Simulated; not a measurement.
# LiF: response to strain

LiF is deformed so: equal xx and yy strain of +2 %. What stress and forces result, by LAPW, PAW and all-electron datasets made for the crystal?

Method: DFT PBE, scalar-relativistic.

### 1 The system as given

The structure is cubic, space group Fm-3m (No. 225). Conventional cell: a = 4.028 Å, b = 4.028 Å, c = 4.028 Å, α = 90.00°, β = 90.00°, γ = 90.00°. Li (site symmetry m-3m) has 6 F at 2.01 Å as nearest neighbours. F (site symmetry m-3m) is surrounded by 6 Li at 2.01 Å.

As a file:

```
Li F
1.0
     0.00000    2.01400    2.01400
     2.01400    0.00000    2.01400
     2.01400    2.01400    0.00000
Li F
1 1
Cartesian
  0.0000 0.0000 0.0000
  2.0140 2.0140 2.0140
```

Atoms are numbered in the order of the input: Li1, F2.

### 2 After the deformation

Space group Fm-3m before, I4/mmm after.

### 3 All-electron LAPW

The input, input.yaml:

```yaml
crystal:
  lattice:
    - [0.0, 2.05428, 2.014]
    - [2.05428, 0.0, 2.014]
    - [2.05428, 2.05428, 0.0]
  atoms:
    - { symbol: Li, position: [0.0, 0.0, 0.0] }
    - { symbol: F, position: [0.5, 0.5, 0.5] }
kpoints:
  mp_grid: { grid: [10, 10, 10] }
  band_path:
    path:
      - [0.0, 0.0, 0.0]
      - [0.0, 0.5, 0.5]
      - [0.25, 0.75, 0.5]
      - [0.0, 0.5, 0.0]
      - [0.0, 0.0, 0.0]
      - [0.5, 0.5, 0.0]
      - [0.38005, 0.61995, 0.0]
      - [-0.38005, 0.38005, 0.0]
      - [0.0, 0.0, 0.0]
    npoints: 5
scf:
  occupations: { method: fermi_dirac, width: 0.03 }
hamiltonian:
  xc: pbe
  pseudopotentials: { kind: all_electron, lapw: { basis_error: 0.001 } }
output:
  forces: true
  stress: true
  eigenvalues: true
```

On the command line:

```console
$ dft run input.yaml --threads 1 --pin off --max-ram 3072MiB --backend cpu --events-out ev --progress --plain --runs-dir out
```

Standard output, shortened:

```text
LAPW: plane waves up to 8.682 Å⁻¹, error target 1.0e-3 eV per atom; small_component_spin mean_spin; Li in spheres of 0.889 Å, 3 of its electrons in bands, Dirac shells []; F in spheres of 1.125 Å, 7 of its electrons in bands, Dirac shells []
[...]
Pseudopotentials: kind: all_electron
Pseudopotential: Li, LAPW, valence charge 3, Koelling and Harmon's equation, gaussian nucleus
Pseudopotential: F, LAPW, valence charge 7, Koelling and Harmon's equation, gaussian nucleus
Functional definition: PBE
[...]
Crystal: 2 atoms, lattice volume = 16.998 Å³
Basis set: ecut = 287.18267025309433 eV, 173 PW (Γ), FFT grids on a1, a2, −a2+a3, exchange–correlation at level 2
Bands: 9, of which v1, the nominal top of the filled ones, is band 5 counted from 1 (4 counted from 0)
Symmetry: 16 space group operations
Space group: I4/mmm (ITA 139), of the structure as read, at distance tolerance 2.6e-5 Å
k-points: 102 of 1000
[...]
SCF iter   1: F=—  HF=-2927.079653 eV  |F-HF|=—  |Δ(HF+E_count)|=         —  Δρ=5.09e-2  dr2=4.09e-1  ethr=4.09e-3  ⟨swp⟩=2.0  Hψ=6375  notcnv=0
[...]
the basis was enlarged: its passes take 66.8 KiB over the memory plan, 1 of 1 planned eigensolver slots
[...]
SCF iter   6: F=-2926.589521 eV  HF=-2926.589521 eV  |F-HF|=1.10e-8  |Δ(HF+E_count)|=   2.61e-5  Δρ=8.80e-6  dr2=1.11e-8  ethr=6.39e-8  ⟨swp⟩=2.8  Hψ=2458  notcnv=0
[...]
NSCF: frozen V_eff on 41 k-points
SCF converged after 6 iterations
Free energy (F): -2926.589521 eV
[...]
E sigma→0 (E₀):  -2926.589521 eV
Fermi energy:    4.978471 eV
[...]
--- Forces (eV/Å), atoms counted from 1 ---
  atom   1  Li    -0.00000000     0.00000000     0.00000000
  atom   2  F      0.00000000     0.00000000     0.00000000
[...]
--- Stress (GPa, compression-positive) ---
       -1.084625       0.000000       0.000000
        0.000000      -1.084625       0.000000
        0.000000       0.000000       0.108767
  P = ⅓ Tr σ = -0.6868 GPa (-6.868 kbar)
--- Band table (eV; the first three rows and the last of 102) ---
  k-point 0: bands = ["-40.4102", "-19.2962", "0.5321", "0.5800", "0.5800", "9.2884", "23.8492", "23.8492", "24.2884"]
[...]
```

Run time: 6.2 s. Hardware: 1 thread of Intel Xeon Platinum 8375C at 2.90GHz (Ice Lake), shared host; peak memory 0.3 GiB.

Result: pressure -0.69 GPa; gap 8.71 eV, direct at Γ.

### 4 Frozen-core PAW

The input, input.yaml:

```yaml
crystal:
  lattice:
    - [0.0, 2.05428, 2.014]
    - [2.05428, 0.0, 2.014]
    - [2.05428, 2.05428, 0.0]
  atoms:
    - { symbol: Li, position: [0.0, 0.0, 0.0] }
    - { symbol: F, position: [0.5, 0.5, 0.5] }
kpoints:
  mp_grid: { grid: [10, 10, 10] }
scf:
  occupations: { method: fermi_dirac, width: 0.03 }
hamiltonian:
  xc: pbe
  pseudopotentials: { kind: paw }
output:
  forces: true
  stress: true
  eigenvalues: true
  efg: { contact_densities: true }
  write_density: true
  write_potential: true
  elf: true
  volumetric_format: npy
```

On the command line:

```console
$ dft run input.yaml --threads 1 --pin off --max-ram 3072MiB --backend cpu --events-out ev --progress --plain --runs-dir out
```

Standard output, shortened:

```text
[...]
Pseudopotentials: kind: paw
Pseudopotential: Li, paw, valence charge 3, recommended cutoff 420 eV (normal)
Pseudopotential: F, paw, valence charge 7, recommended cutoff 420 eV (normal)
[... 1 set-up line as earlier in the session ...]
[...]
Crystal: 2 atoms, lattice volume = 16.998 Å³
Basis set: ecut = 420 eV, 331 PW (Γ), exchange–correlation on 40×40×40 points (8 copies of the dense FFT grid, shifted against one another)
Bands: 9, of which v1, the nominal top of the filled ones, is band 5 counted from 1 (4 counted from 0)
[... 2 set-up lines as earlier in the session ...]
k-points: 102 of 1000
[...]
SCF iter   1: F=—  HF=-1016.169644 eV  |F-HF|=—  |Δ(HF+E_count)|=         —  Δρ=9.03e-4  dr2=7.31e-5  ethr=1.77e-3  ⟨swp⟩=5.6  Hψ=5732  notcnv=0
[...]
E sigma→0 (E₀):  -1016.169601 eV
Fermi energy:    5.110193 eV
[...]
--- Forces (eV/Å), atoms counted from 1 ---
  atom   1  Li    -0.00000000     0.00000000    -0.00000000
  atom   2  F      0.00000000     0.00000000    -0.00000000
[...]
--- Stress (GPa, compression-positive) ---
       -1.003453       0.000000       0.000000
        0.000000      -1.003453      -0.000000
        0.000000      -0.000000       0.180747
  P = ⅓ Tr σ = -0.6087 GPa (-6.087 kbar)
--- PAW observables at the nuclei: V_zz in 10²¹ V/m², potentials from the cell's mean, atoms counted from 1 ---
  atom   1  Li V_zz =    -0.025133   η = 0.0000   by run symmetry: allowed
            electrostatic potential = -166.475963 V   contact ρ = 94.442763 e/Å³
  atom   2  F  V_zz =    -0.037692   η = 0.0000   by run symmetry: allowed
            electrostatic potential = -734.856697 V   contact ρ = 3125.874105 e/Å³
--- Band table (eV; the first three rows and the last of 102) ---
  k-point 0: bands = ["-40.2958", "-19.1764", "0.6530", "0.7012", "0.7012", "9.4303", "23.9802", "23.9802", "24.4183"]
[...]
```

Run time: 2.4 s. Hardware: 1 thread of Intel Xeon Platinum 8375C at 2.90GHz (Ice Lake), shared host; peak memory 0.35 GiB.

In short: pressure -0.61 GPa; gap on the k mesh 8.73 eV; Vzz Li1 -0.03 (η = 0.00), F2 -0.04 (η = 0.00) (10²¹ V/m²).

The fields are shown in the conventional cell of this run's space group, carried over from its grid by interpolation.

Density in a lattice plane of the grid's cell (edges 2.91 and 4.03 Å, at 0.000 of the third edge), which holds Li and F.

Values in e/Å³, 12 rows by 8 columns:
```
 3.87  1.16  0.07  0.05  0.06  0.05  0.07  1.16
 0.27  0.11  0.05  0.04  0.04  0.04  0.05  0.11
 0.27  0.20  0.10  0.05  0.04  0.05  0.10  0.20
 1.58  0.91  0.28  0.08  0.04  0.08  0.28  0.91
 7.76  3.77  0.68  0.14  0.06  0.14  0.68  3.77
12.84  6.99  1.01  0.17  0.07  0.17  1.01  6.99
 7.76  3.77  0.68  0.14  0.06  0.14  0.68  3.77
 1.58  0.91  0.28  0.08  0.04  0.08  0.28  0.91
 0.27  0.20  0.10  0.05  0.04  0.05  0.10  0.20
 0.27  0.11  0.05  0.04  0.04  0.04  0.05  0.11
 3.87  1.16  0.07  0.05  0.06  0.05  0.07  1.16
 9.45  3.15  0.10  0.06  0.07  0.06  0.10  3.15
```
Columns run along the first of these edges and rows up along the second, over one cell in 8 and 12 even steps from the bottom left corner. Atoms in the plane (fractional): Li at (0.00, 0.00), F at (0.00, 0.50).

ELF in the same plane.

Values, 12 rows by 8 columns:
```
0.87 0.56 0.01 0.02 0.02 0.02 0.01 0.56
0.07 0.02 0.01 0.02 0.02 0.02 0.01 0.02
0.41 0.35 0.13 0.02 0.01 0.02 0.13 0.35
0.80 0.75 0.52 0.11 0.02 0.11 0.52 0.75
0.70 0.80 0.73 0.26 0.02 0.26 0.73 0.80
0.41 0.74 0.78 0.33 0.03 0.33 0.78 0.74
0.70 0.80 0.73 0.26 0.02 0.26 0.73 0.80
0.80 0.75 0.52 0.11 0.02 0.11 0.52 0.75
0.41 0.35 0.13 0.02 0.01 0.02 0.13 0.35
0.07 0.02 0.01 0.02 0.02 0.02 0.01 0.02
0.87 0.56 0.01 0.02 0.02 0.02 0.01 0.56
1.00 1.00 0.02 0.02 0.03 0.02 0.02 1.00
```
Columns run along the first of these edges and rows up along the second, over one cell in 8 and 12 even steps from the bottom left corner. Atoms in the plane (fractional): Li at (0.00, 0.00), F at (0.00, 0.50).

Both are smooth fields of the valence electrons: close to the nuclei they are not physical.

Maxima of ELF outside the ion cores: 0.82 in the shell around F, 0.6 Å from F.

### 5 All-electron PAW on datasets made for the crystal

input.yaml, as its differences from that of step 4:

```diff
@@ -14,3 +14,3 @@
   xc: pbe
-  pseudopotentials: { kind: paw }
+  pseudopotentials: { kind: all_electron, datasets: crystal }
 output:
@@ -20,5 +20 @@
   efg: { contact_densities: true }
-  write_density: true
-  write_potential: true
-  elf: true
-  volumetric_format: npy
```

On the command line:

```console
$ dft run input.yaml --threads 1 --pin off --max-ram 3072MiB --backend cpu --events-out ev --progress --plain --runs-dir out
```

Standard output, shortened:

```text
[...]
[... 1 set-up line as earlier in the session ...]
Pseudopotential: Li, paw, valence charge 3, recommended cutoff 360 eV (normal), Koelling and Harmon's equation, gaussian nucleus
Pseudopotential: F, paw, valence charge 7, recommended cutoff 360 eV (normal), Koelling and Harmon's equation, gaussian nucleus
[... 1 set-up line as earlier in the session ...]
[...]
Crystal: 2 atoms, lattice volume = 16.998 Å³
Basis set: ecut = 360 eV, 275 PW (Γ), exchange–correlation on 40×40×48 points (8 copies of the dense FFT grid, shifted against one another)
Bands: 8, of which v1, the nominal top of the filled ones, is band 4 counted from 1 (3 counted from 0)
[... 2 set-up lines as earlier in the session ...]
k-points: 102 of 1000
[...]
--- Forces (eV/Å), atoms counted from 1 ---
  atom   1  Li    -0.00000000     0.00000000    -0.00000000
  atom   2  F      0.00000000     0.00000000    -0.00000000
[...]
--- Stress (GPa, compression-positive) ---
       -1.092138       0.000000       0.000000
        0.000000      -1.092138       0.000000
        0.000000       0.000000       0.102174
  P = ⅓ Tr σ = -0.6940 GPa (-6.940 kbar)
  It holds what live shells' own plane waves past their cutoff add
--- PAW observables at the nuclei: V_zz in 10²¹ V/m², potentials from the cell's mean, atoms counted from 1 ---
  atom   1  Li V_zz =    -0.023753   η = 0.0000   by run symmetry: allowed
            electrostatic potential = -166.481754 V   contact ρ = 94.449593 e/Å³
  atom   2  F  V_zz =    -0.039968   η = 0.0000   by run symmetry: allowed
            electrostatic potential = -734.860668 V   contact ρ = 3126.878919 e/Å³
--- Band table (eV; the first three rows and the last of 102) ---
  k-point 0: bands = ["-19.2961", "0.5322", "0.5801", "0.5801", "9.2883"]
[...]
```

Run time: 5.6 s. Hardware: 1 thread of Intel Xeon Platinum 8375C at 2.90GHz (Ice Lake), shared host; peak memory 0.43 GiB.

Read from it: pressure -0.69 GPa; gap on the k mesh 8.71 eV; Vzz Li1 -0.02 (η = 0.00), F2 -0.04 (η = 0.00) (10²¹ V/m²).

### 6 Stress and forces compared

Stress (GPa, compression positive):

```tsv
method	xx	yy	zz	yz	xz	xy
LAPW	-1.08	-1.08	0.11	0.00	0.00	0.00
PAW	-1.00	-1.00	0.18	0.00	0.00	0.00
crystal datasets	-1.09	-1.09	0.10	0.00	0.00	0.00
```

| method | pressure (GPa) | gap on the k mesh (eV) | Vzz Li1 (10²¹ V/m²) | Vzz F2 (10²¹ V/m²) | SCF cycles, all passes |
| --- | --- | --- | --- | --- | --- |
| LAPW | -0.69 | 8.71 | – | – | 6 |
| PAW | -0.61 | 8.73 | -0.03 | -0.04 | 7 |
| crystal datasets | -0.69 | 8.71 | -0.02 | -0.04 | 7 |

### 7 Summary of results

| quantity | value |
| --- | --- |
| pressure | LAPW -0.69, PAW -0.61, crystal datasets -0.69 GPa |
| largest shear or deviatoric stress (LAPW) | 0.80 GPa |

What this shows: The largest part of the stress beyond the pressure is 0.80 GPa in size, in the zz component; the atoms are carried along and not relaxed. No run of the undeformed cell stands beside it, so the pressure holds what the given cell had before the change. PAW: stress within 0.08 GPa of LAPW. Crystal datasets: stress within 0.01 GPa of LAPW.
